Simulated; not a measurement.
# W2O5: a trial structure relaxed

Where does W2O5 go from the start given, structure listed in a database for this formula (Pba2, No. 32)?

Computed with an electronic-structure code (DFT PBE, scalar-relativistic, plane waves, PAW, unless a step's input says otherwise).

1 further run of the same task is left out (set aside as unsound or not needed).

## Step 1: The starting structure

Symmetry: Pba2, No. 32, orthorhombic system. The conventional cell has a = 5.928 Å, b = 10.339 Å, c = 3.690 Å, α = 90.00°, β = 90.00°, γ = 90.00°. W (site symmetry 1) has 5 O at 1.85 to 2.08 Å as nearest neighbours. Around O (site symmetry 1) lie 2 W at 1.90 to 1.99 Å. O (site symmetry 1) has 2 W at 1.85 to 2.08 Å as nearest neighbours. O (site symmetry 2) has 2 W at 1.93 Å as nearest neighbours.

As a file:

```
W O
1.0
     5.92844    0.00000    0.00000
     0.00000   10.33930    0.00000
     0.00000    0.00000    3.69045
W O
4 10
Direct
  0.22844 0.36647 0.01233
  0.77156 0.63353 0.01233
  0.72844 0.13353 0.01233
  0.27156 0.86647 0.01233
  0.30313 0.40763 0.49824
  0.69687 0.59237 0.49824
  0.80313 0.09237 0.49824
  0.19687 0.90763 0.49824
  0.54162 0.27665 0.98702
  0.45838 0.72335 0.98702
  0.04162 0.22335 0.98702
  0.95838 0.77665 0.98702
  0.00000 0.50000 0.00449
  0.50000 0.00000 0.00449
```

## Step 2: Probe: one point at the start

Input file input.yaml:

```yaml
crystal:
  lattice:
    - [5.928444, 0.0, 0.0]
    - [0.0, 10.339299, 0.0]
    - [0.0, 0.0, 3.690449]
  atoms:
    - { symbol: W, position: [0.228442, 0.366468, 0.012332] }
    - { symbol: W, position: [0.771558, 0.633532, 0.012332] }
    - { symbol: W, position: [0.728442, 0.133532, 0.012332] }
    - { symbol: W, position: [0.271558, 0.866468, 0.012332] }
    - { symbol: O, position: [0.303134, 0.407626, 0.498242] }
    - { symbol: O, position: [0.696866, 0.592374, 0.498242] }
    - { symbol: O, position: [0.803134, 0.092374, 0.498242] }
    - { symbol: O, position: [0.196866, 0.907626, 0.498242] }
    - { symbol: O, position: [0.541617, 0.276649, 0.98702] }
    - { symbol: O, position: [0.458383, 0.723351, 0.98702] }
    - { symbol: O, position: [0.041617, 0.223351, 0.98702] }
    - { symbol: O, position: [0.958383, 0.776649, 0.98702] }
    - { symbol: O, position: [0.0, 0.5, 0.004493] }
    - { symbol: O, position: [0.5, 0.0, 0.004493] }
basis:
  ecutwfc: 420
kpoints:
  mp_grid: { grid: [4, 2, 6] }
hamiltonian:
  xc: pbe
scf:
  occupations: { method: gaussian, width: 0.1 }
  lower_state_search: "off"
output:
  forces: true
  stress: true
  eigenvalues: true
```

The run is started by

```bash
$ dft run input.yaml --threads 1 --pin off --max-ram 2560MiB --backend cpu --events-out ev --progress --plain --runs-dir out
```

Standard output, shortened:

```text
Warning: RAYON_NUM_THREADS=1 ignored (pool sized by the plan → 1); use --threads N
[...]
Pseudopotentials: kind: paw
Pseudopotential: W, paw, valence charge 14, recommended cutoff 420 eV (normal), W.paw
Pseudopotential: O, paw, valence charge 6, recommended cutoff 420 eV (normal), O.paw
Functional definition: PBE
[...]
Crystal: 14 atoms, lattice volume = 226.210 Å³
Basis set: ecut = 420 eV, 4385 PW (Γ), exchange–correlation on 80×144×50 points (8 copies of the dense FFT grid, shifted against one another)
Bands: 72, of which v1, the nominal top of the filled ones, is band 58 counted from 1 (57 counted from 0)
Symmetry: 4 space group operations
Space group: Pba2 (ITA 32), of the structure as read, at distance tolerance 6.1e-5 Å
[...]
Entropy (-TS):   -0.026232 eV (-1.874 meV/atom)
Fermi energy:    7.796202 eV
[...]
--- Forces (eV/Å), atoms counted from 1 ---
  atom   1  W     -0.70538489     0.29037519    -0.93529047
  atom   2  W      0.70538489    -0.29037519    -0.93529047
  atom   3  W     -0.70538489    -0.29037519    -0.93529047
  atom   4  W      0.70538489     0.29037519    -0.93529047
  atom   5  O     -0.65834241    -0.63968859     0.48015367
  atom   6  O      0.65834241     0.63968859     0.48015367
  atom   7  O     -0.65834241     0.63968859     0.48015367
  atom   8  O      0.65834241    -0.63968859     0.48015367
[...]
--- Stress (GPa, compression-positive) ---
      -11.054014       0.000000       0.000000
        0.000000     -10.443503       0.000000
        0.000000       0.000000     -10.154303
  P = ⅓ Tr σ = -10.5506 GPa (-105.506 kbar)
--- Band table (eV; the first three rows and the last of 24) ---
[...]
```

Run time: 33 s. Hardware: 1 thread of Arm Neoverse V1, shared host; peak memory 0.55 GiB.

The probe gives pressure -10.6 GPa, largest force 1.36 eV/Å, gap on this mesh none (metal). Stress or forces are large, so a loose relaxation on a coarse mesh comes first.

(Continued in part 2 of 3.)
